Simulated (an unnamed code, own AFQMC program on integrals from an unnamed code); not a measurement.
**RuOF (doublet): AFQMC on the coupled-cluster ladder at angle O2–Ru1–F3 = 121.9°, def2-SVP**

Aim: compute RuOF (doublet) with auxiliary-field quantum Monte Carlo on the same integrals as coupled cluster, and set the energies side by side.

Computed with the unnamed code, Gaussian basis, and an in-house AFQMC program on its integrals; all values are calculated. Level: def2-SVP, frozen cores.

The runs, in order: PBE (unrestricted); CCSD(T) on UHF; r2SCAN (unrestricted); CCSDT(Q) on UHF; PBE0 (unrestricted); B3LYP (unrestricted); wB97M-V (unrestricted); B2PLYP (unrestricted); Phaseless AFQMC, CISD trial on UHF; Phaseless AFQMC, single-determinant trial on UHF; CCSD(T) on ROHF; CCSDT(Q) on ROHF; Phaseless AFQMC, CISD trial on ROHF; Phaseless AFQMC, single-determinant trial on ROHF.

## Step 1: The geometry

The geometry derives from a PBE0/def2-TZVP stationary point (not a proven minimum). One angle is set to the value named; bond lengths are kept. No spin-orbit coupling is included. Elements past krypton take def2 core potentials.

3 atoms, charge 0, spin multiplicity 2.

Atoms are counted from 1 here; the program's logs count them from 0.

Bond lengths: Ru1–O2 1.615 Å, Ru1–F3 1.823 Å. Angles: O2–Ru1–F3 121.9°.

## Step 2: PBE (unrestricted)

in.yaml

```yaml
crystal:
  periodic: [false, false, false]
  atoms:
    - {symbol: Ru, position_ang: [-0.215811, 0.000000, -0.056495]}
    - {symbol: O, position_ang: [0.568438, 0.000000, -1.468410]}
    - {symbol: F, position_ang: [0.669388, 0.000000, 1.537164]}
basis:
  gaussian: {orbitals: def2-SVP}
magnetization: {spin_polarized: true, initial_magnetization: 1}
hamiltonian: {xc: {name: PBE}}
output: {orbitals: {seedname: orbitals}}
```

Launch:

```bash
$ dft run in.yaml --threads 1 --pin off --events-out ev --progress --plain --max-ram 8192MiB --backend cpu
```

Output:

```text
Functional definition: PBE
  name "PBE"
  cite "Perdew, Burke & Ernzerhof, Phys. Rev. Lett. 77, 3865 (1996) doi:10.1103/PhysRevLett.77.3865"
  parent pbe
  parameter kappa = 0.804
  parameter beta = 0.06672455060314922
  exchange = pbe_x(kappa = kappa, mu = beta*pi^2/3)
  correlation = pbe_c(beta = beta)
590 factors; their error is unknown
mean field evaluation 1: about -7331.2199 eV, gradient 3.9e1 eV
mean field evaluation 2: about -7228.7394 eV, gradient 1.5e2 eV
mean field evaluation 4: about -7335.2945 eV, gradient 2.2e1 eV
mean field evaluation 8: about -7337.2452 eV, gradient 7.8e-1 eV
mean field evaluation 16: about -7337.2438 eV, gradient 3.9e-3 eV
mean field evaluation 32: about -7337.2460 eV, gradient 7.5e-2 eV
mean field evaluation 64: about -7336.5462 eV, gradient 7.3e-1 eV
mean field evaluation 96: about -7336.0206 eV, gradient 1.2e1 eV
mean field evaluation 128: about -7336.9226 eV, gradient 1.7e-3 eV
mean field evaluation 160: about -7336.5820 eV, gradient 4.7e-1 eV
mean field evaluation 192: about -7337.1155 eV, gradient 8.1e-1 eV
mean field evaluation 224: about -7333.6577 eV, gradient 1.4e1 eV
mean field evaluation 256: about -7336.2629 eV, gradient 3.6e0 eV
mean field -7337.24638084 eV, -269.6388311318 hartree, gradient 7.9e-6 eV, S^2 1.116419; 12 other end points of the search recorded, 0 dependent functions left out
reference -7337.24642826 eV, -269.6388328743 hartree; 17, 16 occupied and 42, 43 virtual orbitals, 590 factors
Total energy: -7337.24642826 eV, -269.6388328743 hartree
```

Wall time 27 s (1 thread of AMD EPYC 7R13 (Zen 3), shared host); peak memory 1.6 GiB.

From the report: ⟨S²⟩ of the determinant 1.116 (pure doublet: 0.75).

## Step 3: CCSD(T) on UHF

in.yaml: that of step 2 with these lines changed.

```diff
@@ -9,3 +9,2 @@
 magnetization: {spin_polarized: true, initial_magnetization: 1}
-hamiltonian: {xc: {name: PBE}}
-output: {orbitals: {seedname: orbitals}}
+correlation: {method: ccsd_t, electrons: outside_noble_gas, hamiltonian_folder: ham}
```

Launch:

```bash
$ dft run in.yaml --threads 1 --pin off --events-out ev --progress --plain --max-ram 24576MiB --backend cuda --devices 0, --max-vram 18GiB
```

Output, cut to the lines that bear on the results:

```text
Functional definition: HF
  name "HF"
  cite "Fock, Z. Phys. 61, 126 (1930) doi:10.1007/BF01340294"
  parent pbe
[...]
588 factors; integrals over basis functions are off by at most 5.8e-4 eV
[...]
mean field -7297.27345639 eV, -268.1698532527 hartree, gradient 6.7e-9 eV, S^2 1.813667; 61 other end points of the search recorded, 0 dependent functions left out
determinant -7297.27345639 eV, -268.1698532527 hartree, with singles and doubles -7312.97563438 eV, -268.7468976505 hartree
determinant -7297.27344918 eV, -268.1698529878 hartree, with singles and doubles -7312.97489687 eV, -268.7468705475 hartree
determinant -7297.25647789 eV, -268.1692293044 hartree, with singles and doubles -7313.07901489 eV, -268.7506968143 hartree
determinant -7297.24101070 eV, -268.1686608957 hartree, with singles and doubles -7312.83871935 eV, -268.7418661158 hartree
[...]
determinant -7296.95681296 eV, -268.1582168213 hartree, with singles and doubles -7312.86939946 eV, -268.7429935893 hartree
determinant -7296.85082445 eV, -268.1543218153 hartree, with singles and doubles -7313.13779712 eV, -268.7528570212 hartree
determinant -7296.69273921 eV, -268.1485122898 hartree, with singles and doubles -7312.85591523 eV, -268.7424980528 hartree
determinant -7296.54262098 eV, -268.1429955467 hartree, with singles and doubles -7313.10311519 eV, -268.7515824839 hartree
6 core orbitals not correlated: weight in the atoms' cores, before any rotation towards them, 0.989 or more for the frozen orbitals, at most 0.008 for the correlated occupied ones
reference -7296.54262098 eV, -268.1429955467 hartree; 11, 10 occupied and 42, 43 virtual orbitals, 588 factors
second order -17.15538596 eV of doubles, -0.00000000 eV of singles
cycle   1  -16.56049770 eV  change   -3.5e-6 eV  update   8.2e-6
perturbative correction -0.86353056 eV, -0.0317341627 hartree
Total energy: -7313.96664924 eV, -268.7833167748 hartree
```

It took 51 s on 1 × NVIDIA H100 80GB HBM3 with 1 thread of AMD EPYC 7R13 (Zen 3), shared host; peak host memory 1.6 GiB.

From the report: ⟨S²⟩ of the determinant 0.941 (pure doublet: 0.75); correlation -17.4240 eV; T1 0.058; largest double amplitude 0.06.

This run also writes the integrals to the folder ham.

## Step 4: r2SCAN (unrestricted)

in.yaml: that of step 3 with these lines changed.

```diff
@@ -9,2 +9,2 @@
 magnetization: {spin_polarized: true, initial_magnetization: 1}
-correlation: {method: ccsd_t, electrons: outside_noble_gas, hamiltonian_folder: ham}
+hamiltonian: {xc: {name: r2SCAN}}
```

Launch:

```bash
$ dft run in.yaml --threads 1 --pin off --events-out ev --progress --plain --max-ram 8192MiB --backend cpu
```

Output, cut to the lines that bear on the results:

```text
Functional definition: r2SCAN
  name "r2SCAN"
  cite "Furness, Kaplan, Ning, Perdew & Sun, J. Phys. Chem. Lett. 11, 8208 (2020) doi:10.1021/acs.jpclett.0c02405"
  cite "Furness, Kaplan, Ning, Perdew & Sun, J. Phys. Chem. Lett. 11, 9248 (2020) doi:10.1021/acs.jpclett.0c03077"
  parent r2scan
[...]
590 factors; their error is unknown
[...]
mean field -7339.72762040 eV, -269.7300150035 hartree, gradient 7.9e-6 eV, S^2 1.341868; 22 other end points of the search recorded, 0 dependent functions left out
reference -7339.72764801 eV, -269.7300160181 hartree; 17, 16 occupied and 42, 43 virtual orbitals, 590 factors
Total energy: -7339.72764801 eV, -269.7300160181 hartree
```

Wall time 66 s (1 thread of AMD EPYC 7R13 (Zen 3), shared host); peak memory 1.6 GiB.

From the report: ⟨S²⟩ of the determinant 1.342 (pure doublet: 0.75). The determinant is far from a pure spin state, so its energy mixes those of several spin states (harmless only where they are near-degenerate, as at dissociation).

## Step 5: CCSDT(Q) on UHF

in.yaml: that of step 4 with these lines changed.

```diff
@@ -9,2 +9,2 @@
 magnetization: {spin_polarized: true, initial_magnetization: 1}
-hamiltonian: {xc: {name: r2SCAN}}
+correlation: {method: ccsdt_q, electrons: outside_noble_gas}
```

Launch:

```bash
$ dft run in.yaml --threads 1 --pin off --events-out ev --progress --plain --max-ram 24576MiB --backend cuda --devices 0, --max-vram 18GiB
```

Output, cut to the lines that bear on the results:

```text
Functional definition: HF
  name "HF"
  cite "Fock, Z. Phys. 61, 126 (1930) doi:10.1007/BF01340294"
  parent pbe
[...]
1067 factors; integrals over basis functions are off by at most 8.0e-8 eV
[...]
mean field -7297.27378721 eV, -268.1698654102 hartree, gradient 5.4e-9 eV, S^2 1.813674; 57 other end points of the search recorded, 0 dependent functions left out
determinant -7297.27378721 eV, -268.1698654102 hartree, with singles and doubles -7312.97598647 eV, -268.7469105894 hartree
determinant -7297.27377992 eV, -268.1698651424 hartree, with singles and doubles -7312.97524464 eV, -268.7468833280 hartree
determinant -7297.25683147 eV, -268.1692422982 hartree, with singles and doubles -7313.07938510 eV, -268.7507104192 hartree
determinant -7297.24133541 eV, -268.1686728286 hartree, with singles and doubles -7312.83906714 eV, -268.7418788971 hartree
[...]
determinant -7296.85117046 eV, -268.1543345311 hartree, with singles and doubles -7313.13815556 eV, -268.7528701939 hartree
determinant -7296.69311417 eV, -268.1485260697 hartree, with singles and doubles -7312.85631081 eV, -268.7425125903 hartree
determinant -7296.54296903 eV, -268.1430083375 hartree, with singles and doubles -7313.10347347 eV, -268.7515956503 hartree
6 core orbitals not correlated: weight in the atoms' cores, before any rotation towards them, 0.989 or more for the frozen orbitals, at most 0.008 for the correlated occupied ones
reference -7296.54296903 eV, -268.1430083375 hartree; 11, 10 occupied and 42, 43 virtual orbitals, 1067 factors
second order -17.15541597 eV of doubles, -0.00000000 eV of singles
cycle   1  -14.95768801 eV  change     2.2e0 eV  update   3.0e-1
[...]
cycle  15  -17.48299377 eV  change    2.4e-6 eV  update   1.5e-6
perturbative correction -0.12794771 eV, -0.0047019918 hartree
Total energy: -7314.15391052 eV, -268.7901985000 hartree
```

Wall time 66 s (1 × NVIDIA H100 80GB HBM3 with 1 thread of AMD EPYC 7R13 (Zen 3), shared host); peak host memory 1.6 GiB.

From the report: ⟨S²⟩ of the determinant 0.941 (pure doublet: 0.75); correlation -17.6109 eV; T1 0.060; largest double amplitude 0.08.

## Step 6: PBE0 (unrestricted)

in.yaml: that of step 5 with these lines changed.

```diff
@@ -9,2 +9,3 @@
 magnetization: {spin_polarized: true, initial_magnetization: 1}
-correlation: {method: ccsdt_q, electrons: outside_noble_gas}
+hamiltonian: {xc: {name: PBE0}}
+output: {orbitals: {seedname: orbitals}}
```

Launch:

```bash
$ dft run in.yaml --threads 1 --pin off --events-out ev --progress --plain --max-ram 8192MiB --backend cpu
```

Output, cut to the lines that bear on the results:

```text
Functional definition: PBE0
  name "PBE0"
  cite "Adamo & Barone, J. Chem. Phys. 110, 6158 (1999) doi:10.1063/1.478522"
  cite "Perdew, Burke & Ernzerhof, Phys. Rev. Lett. 77, 3865 (1996) doi:10.1103/PhysRevLett.77.3865"
  parent pbe
[...]
588 factors; integrals over basis functions are off by at most 5.8e-4 eV
[...]
mean field -7335.22132224 eV, -269.5644116007 hartree, gradient 9.1e-6 eV, S^2 1.288955; 19 other end points of the search recorded, 0 dependent functions left out
reference -7335.22135885 eV, -269.5644129462 hartree; 17, 16 occupied and 42, 43 virtual orbitals, 588 factors
Total energy: -7335.22135885 eV, -269.5644129462 hartree
```

It took 31 s on 1 thread of AMD EPYC 7R13 (Zen 3), shared host; peak memory 1.6 GiB.

From the report: ⟨S²⟩ of the determinant 1.289 (pure doublet: 0.75). The determinant is far from a pure spin state, so its energy mixes those of several spin states (harmless only where they are near-degenerate, as at dissociation).

## Step 7: B3LYP (unrestricted)

in.yaml: that of step 6 with these lines changed.

```diff
@@ -9,3 +9,2 @@
 magnetization: {spin_polarized: true, initial_magnetization: 1}
-hamiltonian: {xc: {name: PBE0}}
-output: {orbitals: {seedname: orbitals}}
+hamiltonian: {xc: {name: B3LYP}}
```

Launched as before.

Output, cut to the lines that bear on the results:

```text
Functional definition: B3LYP
  name "B3LYP"
  cite "Stephens, Devlin, Chabalowski & Frisch, J. Phys. Chem. 98, 11623 (1994) doi:10.1021/j100096a001"
  cite "Becke, Phys. Rev. A 38, 3098 (1988) doi:10.1103/PhysRevA.38.3098"
  cite "Lee, Yang & Parr, Phys. Rev. B 37, 785 (1988) doi:10.1103/PhysRevB.37.785"
  cite "Vosko, Wilk & Nusair, Can. J. Phys. 58, 1200 (1980) doi:10.1139/p80-159"
[...]
588 factors; integrals over basis functions are off by at most 5.8e-4 eV
[...]
mean field -7341.33603121 eV, -269.7891230105 hartree, gradient 3.5e-6 eV, S^2 1.183860; 15 other end points of the search recorded, 0 dependent functions left out
reference -7341.33624891 eV, -269.7891310108 hartree; 17, 16 occupied and 42, 43 virtual orbitals, 588 factors
Total energy: -7341.33624891 eV, -269.7891310108 hartree
```

Run time: 24 s. Hardware: 1 thread of AMD EPYC 7R13 (Zen 3), shared host; peak memory 1.7 GiB.

From the report: ⟨S²⟩ of the determinant 1.184 (pure doublet: 0.75).

## Step 8: wB97M-V (unrestricted)

in.yaml: that of step 7 with these lines changed.

```diff
@@ -9,2 +9,3 @@
 magnetization: {spin_polarized: true, initial_magnetization: 1}
-hamiltonian: {xc: {name: B3LYP}}
+hamiltonian: {xc: {name: wB97M-V}}
+output: {orbitals: {seedname: orbitals}}
```

Same command.

Output, cut to the lines that bear on the results:

```text
Functional definition: wB97M-V
  name "wB97M-V"
  cite "Mardirossian & Head-Gordon, J. Chem. Phys. 144, 214110 (2016) doi:10.1063/1.4952647"
  cite "Becke, J. Chem. Phys. 107, 8554 (1997) doi:10.1063/1.475007"
  cite "Vydrov & Van Voorhis, J. Chem. Phys. 133, 244103 (2010) doi:10.1063/1.3521275"
  # Of w^i u^j: cxij and so on, Table III.
[...]
  gx(w, u) = 1 - cx + cx01*u + cx10*w
  gss(w, u) = css00 + css04*u^4 + css10*w + css20*w^2 + css43*w^4*u^3
  gos(w, u) = cos00 + cos10*w + (cos20 + cos21*u)*w^2 + (cos60 + cos61*u)*w^6
[...]
      + integral(e_c_pw_mod_opposite_spin*gos(b97_w_opposite, b97_u_opposite)) + vv10(b, c)
588 factors; integrals over basis functions are off by at most 5.8e-4 eV
124 factors; integrals over basis functions are off by at most 1.6e-5 eV
[...]
mean field -7336.46986719 eV, -269.6102947813 hartree, gradient 7.8e-6 eV, S^2 1.098547; 10 other end points of the search recorded, 0 dependent functions left out
reference -7336.46992099 eV, -269.6102967585 hartree; 17, 16 occupied and 42, 43 virtual orbitals, 588 factors
Total energy: -7336.46992099 eV, -269.6102967585 hartree
```

Wall time 54 s (1 thread of AMD EPYC 7R13 (Zen 3), shared host); peak memory 1.7 GiB.

From the report: ⟨S²⟩ of the determinant 1.099 (pure doublet: 0.75).

## Step 9: B2PLYP (unrestricted)

in.yaml: that of step 8 with these lines changed.

```diff
@@ -9,3 +9,3 @@
 magnetization: {spin_polarized: true, initial_magnetization: 1}
-hamiltonian: {xc: {name: wB97M-V}}
-output: {orbitals: {seedname: orbitals}}
+hamiltonian: {xc: {name: B2PLYP}}
+correlation: {electrons: outside_noble_gas}
```

The command is unchanged.

Output, cut to the lines that bear on the results:

```text
Functional definition: B2PLYP
  name "B2PLYP"
  cite "Grimme, J. Chem. Phys. 124, 034108 (2006) doi:10.1063/1.2148954"
  cite "Becke, Phys. Rev. A 38, 3098 (1988) doi:10.1103/PhysRevA.38.3098"
  cite "Lee, Yang & Parr, Phys. Rev. B 37, 785 (1988) doi:10.1103/PhysRevB.37.785"
[...]
588 factors; integrals over basis functions are off by at most 5.8e-4 eV
[...]
mean field -7325.28159279 eV, -269.1991332808 hartree, gradient 2.4e-6 eV, S^2 1.487459; 16 other end points of the search recorded, 0 dependent functions left out
6 core orbitals not correlated: weight in the atoms' cores, before any rotation towards them, 0.992 or more for the frozen orbitals, at most 0.006 for the correlated occupied ones
reference -7325.28173042 eV, -269.1991383387 hartree; 11, 10 occupied and 42, 43 virtual orbitals, 588 factors
second order -21.87349780 eV of doubles, -0.00000000 eV of singles
Total energy: -7331.18757483 eV, -269.4161741176 hartree
```

It took 46 s on 1 thread of AMD EPYC 7R13 (Zen 3), shared host; peak memory 1.7 GiB.

From the report: ⟨S²⟩ of the determinant 1.487 (pure doublet: 0.75). The determinant is far from a pure spin state, so its energy mixes those of several spin states (harmless only where they are near-degenerate, as at dissociation).

## Step 10: Phaseless AFQMC, CISD trial on UHF

It reads the integrals that the CCSD(T) run on this determinant wrote.

Launch:

```bash
$ afqmc ham --method phaseless --trial cisd --walkers 4000 --populations 20 --least-time 60 --time-step 0.005 --steps-per-block 50 --equilibration-blocks 40 --max-blocks 4000 --target-error 0.00028 --factor-cut 1e-05 --start spin_pure --seed 5531 --release-times 0.24,0.48,0.8,1.2 --release-step 0.04 --release-every 4 --taylor-order 6
```

Output:

```text
orbitals 53  electrons 11 10  factors 444 of 588
reference energy -268.14299555 Eh
CCSD correlation -0.60858745 Eh in 36 cycles, weight of the determinant in the CISD state 0.7291
energy of the start -268.714138 Eh
 block  time / (1/Eh)  mean weight  energy / Eh
     1     0.250  1.0002  -268.729601
     2     0.500  1.0001  -268.749562
     3     0.750  1.0005  -268.760686
     4     1.000  1.0000  -268.769894
     5     1.250  1.0002  -268.771403
     6     1.500  1.0004  -268.773677
     7     1.750  1.0000  -268.776035
     8     2.000  0.9999  -268.778527
     9     2.250  0.9999  -268.784984
    10     2.500  1.0002  -268.782709
    11     2.750  0.9994  -268.781911
    16     4.000  0.9997  -268.778786
    21     5.250  0.9992  -268.784555
    26     6.500  1.0001  -268.782915
    31     7.750  1.0002  -268.789840
    36     9.000  0.9999  -268.793940
    41    10.250  1.0002  -268.787239
    46    11.500  0.9998  -268.782688
    51    12.750  1.0003  -268.787079
    56    14.000  1.0001  -268.800126
    61    15.250  1.0000  -268.789767
    66    16.500  1.0000  -268.789239
    71    17.750  0.9999  -268.789132
    76    19.000  1.0001  -268.787237
    81    20.250  1.0000  -268.785006
    86    21.500  0.9999  -268.789895
    91    22.750  1.0002  -268.781229
    96    24.000  1.0004  -268.782751
   101    25.250  1.0003  -268.783864
   106    26.500  1.0000  -268.783727
   111    27.750  1.0001  -268.781354
   116    29.000  1.0001  -268.790520
   121    30.250  0.9995  -268.789103
   126    31.500  1.0004  -268.791596
   131    32.750  1.0005  -268.783676
   136    34.000  1.0002  -268.784314
   141    35.250  1.0003  -268.777566
   146    36.500  1.0007  -268.781472
   151    37.750  1.0004  -268.780913
   156    39.000  0.9997  -268.791603
   161    40.250  1.0001  -268.789613
   166    41.500  0.9995  -268.787386
   171    42.750  0.9997  -268.788560
   176    44.000  1.0000  -268.785915
   181    45.250  0.9995  -268.780576
   186    46.500  1.0003  -268.790567
   191    47.750  1.0000  -268.789015
   196    49.000  1.0001  -268.785839
   201    50.250  0.9999  -268.785685
   206    51.500  1.0005  -268.788277
   211    52.750  0.9995  -268.781451
   216    54.000  0.9998  -268.785875
error from the spread of 20 populations
released: time / (1/Eh)  energy / Eh  error  mean overlap
  0.24  -268.787756  0.000462  0.9950
  0.48  -268.788524  0.000423  0.9902
  0.80  -268.789048  0.000648  0.9845
  1.20  -268.788986  0.000937  0.9801
energy -268.786048 +/- 0.000557 Eh
```

Hardware: 1 × NVIDIA H100 80GB HBM3 with 2 threads of AMD EPYC 7R13 (Zen 3), shared host.

Energy -7314.0410 ± 0.0152 eV. Caveats: constraint bias not in the error; error above the target.

## Step 11: Phaseless AFQMC, single-determinant trial on UHF

It reads the integrals that the CCSD(T) run on this determinant wrote.

Launch:

```bash
$ afqmc ham --method phaseless --trial hf --walkers 4000 --populations 20 --least-time 40 --time-step 0.005 --steps-per-block 20 --equilibration-blocks 160 --max-blocks 4000 --target-error 0.0013999999999999998 --factor-cut 1e-05 --start spin_pure --seed 2475 --taylor-order 6
```

Output:

```text
orbitals 53  electrons 11 10  factors 444 of 588
reference energy -268.14299555 Eh
CCSD correlation -0.60858745 Eh in 36 cycles, weight of the determinant in the CISD state 0.7291
energy of the start -268.146401 Eh
 block  time / (1/Eh)  mean weight  energy / Eh
     1     0.100  1.0048  -268.347879
     2     0.200  1.0054  -268.470821
     3     0.300  1.0050  -268.546401
     4     0.400  1.0045  -268.601151
     5     0.500  1.0037  -268.643189
     6     0.600  1.0030  -268.672688
     7     0.700  1.0018  -268.678802
     8     0.800  1.0013  -268.689028
     9     0.900  1.0011  -268.715203
    10     1.000  1.0014  -268.734275
    12     1.200  1.0010  -268.744151
    23     2.300  1.0003  -268.771830
    34     3.400  1.0001  -268.785494
    45     4.500  0.9995  -268.785900
    56     5.600  1.0001  -268.798037
    67     6.700  1.0000  -268.787439
    78     7.800  1.0003  -268.793066
    89     8.900  0.9995  -268.777406
   100    10.000  0.9997  -268.774827
   111    11.100  1.0001  -268.794503
   122    12.200  0.9994  -268.791847
   133    13.300  1.0001  -268.794034
   144    14.400  1.0010  -268.807300
   155    15.500  1.0000  -268.790283
   166    16.600  1.0006  -268.792136
   177    17.700  1.0003  -268.781462
   188    18.800  0.9993  -268.797851
   199    19.900  1.0003  -268.787346
   210    21.000  1.0001  -268.782770
   221    22.100  1.0000  -268.803877
   232    23.200  0.9999  -268.783991
   243    24.300  1.0004  -268.786595
   254    25.400  0.9998  -268.801892
   265    26.500  0.9993  -268.786242
   276    27.600  1.0000  -268.787008
   287    28.700  1.0000  -268.802567
   298    29.800  0.9995  -268.786993
   309    30.900  1.0001  -268.788768
   320    32.000  1.0000  -268.793504
   331    33.100  1.0002  -268.773640
   342    34.200  1.0001  -268.793492
   353    35.300  0.9995  -268.768144
   364    36.400  1.0000  -268.789113
   375    37.500  0.9992  -268.788555
   386    38.600  1.0002  -268.810669
   397    39.700  0.9998  -268.791599
   408    40.800  0.9998  -268.767040
   419    41.900  1.0004  -268.788885
   430    43.000  0.9997  -268.789139
   441    44.100  1.0002  -268.793023
   452    45.200  0.9991  -268.797123
error from the spread of 20 populations
energy -268.789446 +/- 0.002220 Eh
```

Hardware: 1 × NVIDIA H100 80GB HBM3 with 2 threads of AMD EPYC 7R13 (Zen 3), shared host.

Energy -7314.1334 ± 0.0604 eV. Caveats: constraint bias not in the error; error above the target.

[end of part 1 of 2]
